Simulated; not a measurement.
# GaAs (F-43m): projected density of states in Python

Aim: a projected density of states, for GaAs (F-43m), run from a script.

Computed with an electronic-structure code through its Python package. Level of theory: DFT PBE, plane waves, PAW.

**What was measured.**

From “Evidence of valence band perturbations in GaAsN/GaAs(001): A combined variable-angle spectroscopic ellipsometry and modulated photoreflectance investigation”, 2008, arxiv:0805.2212, for a bulk crystal of GaAs at 300 K: band gap 1.418 ± 0.005 eV (direct).

How close the calculation comes is told below.

### Step 1. Starting point

Symmetry: F-43m, No. 216, cubic system. Conventional cell: a = 5.654 Å, b = 5.654 Å, c = 5.654 Å, α = 90.00°, β = 90.00°, γ = 90.00°. Around Ga (site symmetry -43m) lie 4 As at 2.45 Å. Around As (site symmetry -43m) lie 4 Ga at 2.45 Å.

No structure file is read: the coordinates are typed or built in the script.

### Step 2. The code

File gaas.py:

```python
"""Projected density of states of GaAs."""

import warnings

import dft as az
import matplotlib.pyplot as plt
import numpy as np

params = {
    "occupations": "Fixed",
    "functional": "pbe",
    "mesh": (8, 8, 8),
    "extra_bands": 10,
}


def main() -> None:
    warnings.simplefilter("ignore", az.DeckWarning)

    lattice = az.Lattice.of(
        (0.0, 2.82685, 2.82685),
        (2.82685, 0.0, 2.82685),
        (2.82685, 2.82685, 0.0),
    )
    sites = [
        ("Ga", (0.0, 0.0, 0.0)),
        ("As", (0.25, 0.25, 0.25)),
    ]
    system = az.Crystal(lattice=lattice)
    for symbol, position in sites:
        system = system.atom(symbol, position)

    calculation = (
        system.calculation()
        .occupations(params["occupations"])  # whole-number filling, right only where there is a gap
        .basis(19 * az.Ha)
        .functional(params["functional"])
        .kpoints(*params["mesh"])
        .scf(extra_bands=params["extra_bands"])
        .density_of_states(projected=True, energy_step=0.1)
    )
    done = calculation.run(threads=1)
    summary = done.report

    dos = done.density_of_states()
    energy = np.asarray(dos.energies_ev) - dos.fermi_ev
    curves = {}
    for site in done.projected_density_of_states().sites:
        for shell in site.shells:
            weight = sum(np.sum(curve.g_bin_mean_per_ev, axis=0) for curve in shell.curves)
            name = f"{site.species} {shell.label}"
            curves[name] = curves.get(name, 0) + weight

    window = (energy > -8) & (energy < 6)
    fig, ax = plt.subplots(figsize=(5.5, 3.5))
    for name, g in curves.items():
        if g[window].max() > 0.05:
            ax.plot(energy[window], g[window], label=name, lw=1)
            print(f"{name:8s} peak {g[window].max():7.3f} states/eV at {energy[window][g[window].argmax()]:6.2f} eV")
    ax.set(xlabel="E - E_F (eV)", ylabel="states/eV")
    ax.legend(fontsize=7)
    fig.tight_layout()
    fig.savefig("pdos.png", dpi=100)


if __name__ == "__main__":
    main()
```

### Step 3. Running it

Command:

```bash
$ python gaas.py
```

Log:

```text
Ga 4S    peak   1.377 states/eV at  -6.44 eV
Ga 4P    peak   1.076 states/eV at   4.36 eV
As 4S    peak   0.227 states/eV at   2.36 eV
As 4P    peak   1.336 states/eV at  -6.44 eV
```

Run time: 6.6 s. Hardware: 1 thread of Arm Neoverse V1, shared host; peak memory 0.44 GiB.

### Step 4. What the engine kept of the run

The report of the run holds:

| item | value |
| --- | --- |
| SCF cycles in all | 6 |
| k-points solved | 29 |
| plane waves | 1243 |
| bands | 24 |
| valence electrons | 28 |
| free energy (eV) | -8639.83613 |
| Fermi level (eV) | 8.184 |
| lowest empty less highest filled level on the mesh, by band count (eV) | 0.516 |

### Step 5. The density of states that the run wrote

From dos.tsv among the run's results, states per cell in windows of 2 eV from the Fermi level (on a coarse mesh the curve is spiky, and it ends where the bands solved end):

| from | to | states |
| --- | --- | --- |
| -10 | -8 | 0.00 |
| -8 | -6 | 1.12 |
| -6 | -4 | 0.70 |
| -4 | -2 | 2.52 |
| -2 | 0 | 1.67 |
| 0 | 2 | 0.30 |
| 2 | 4 | 2.40 |
| 4 | 6 | 2.84 |
| 6 | 8 | 2.14 |

### Step 6. What came out

| quantity | value |
| --- | --- |
| free energy | -8639.8361 eV (-4319.9181 eV/atom) |
| gap on the mesh | 0.52 eV |

What this shows: On the mesh the gap is 0.52 eV; the true edges may lie between its points. Measured gap of GaAs: 1.418 eV (direct; 300 K; “Evidence of valence band perturbations in GaAsN/GaAs(001): A combined variable-angle spectroscopic ellipsometry and modulated photoreflectance investigation”, 2008, arxiv:0805.2212). This calculation gives 0.52 eV (-63.6 %). 3 values of this kind are on record (1.412 to 1.51 eV); this one was drawn at random among those near their median, those with a stated uncertainty first. Semilocal functionals underestimate gaps, which is the main cause of such a shortfall; excitons and temperature, left out, lower measured gaps and so can't explain it. What to keep in mind:
- Peaks are the largest values inside the energy window taken; deeper bands lie outside it.
- The crystal has a gap of about 0.52 eV on the mesh; bins of finite width blur the band edges.
- Curves are summed over the cell's atoms. Only shells that the potentials hold have channels, so projections don't add up to the total, least of all where a shell is missing (p of most metals); heights and places of peaks move with the mesh.
- The density of states is complete only as far up as bands were computed.
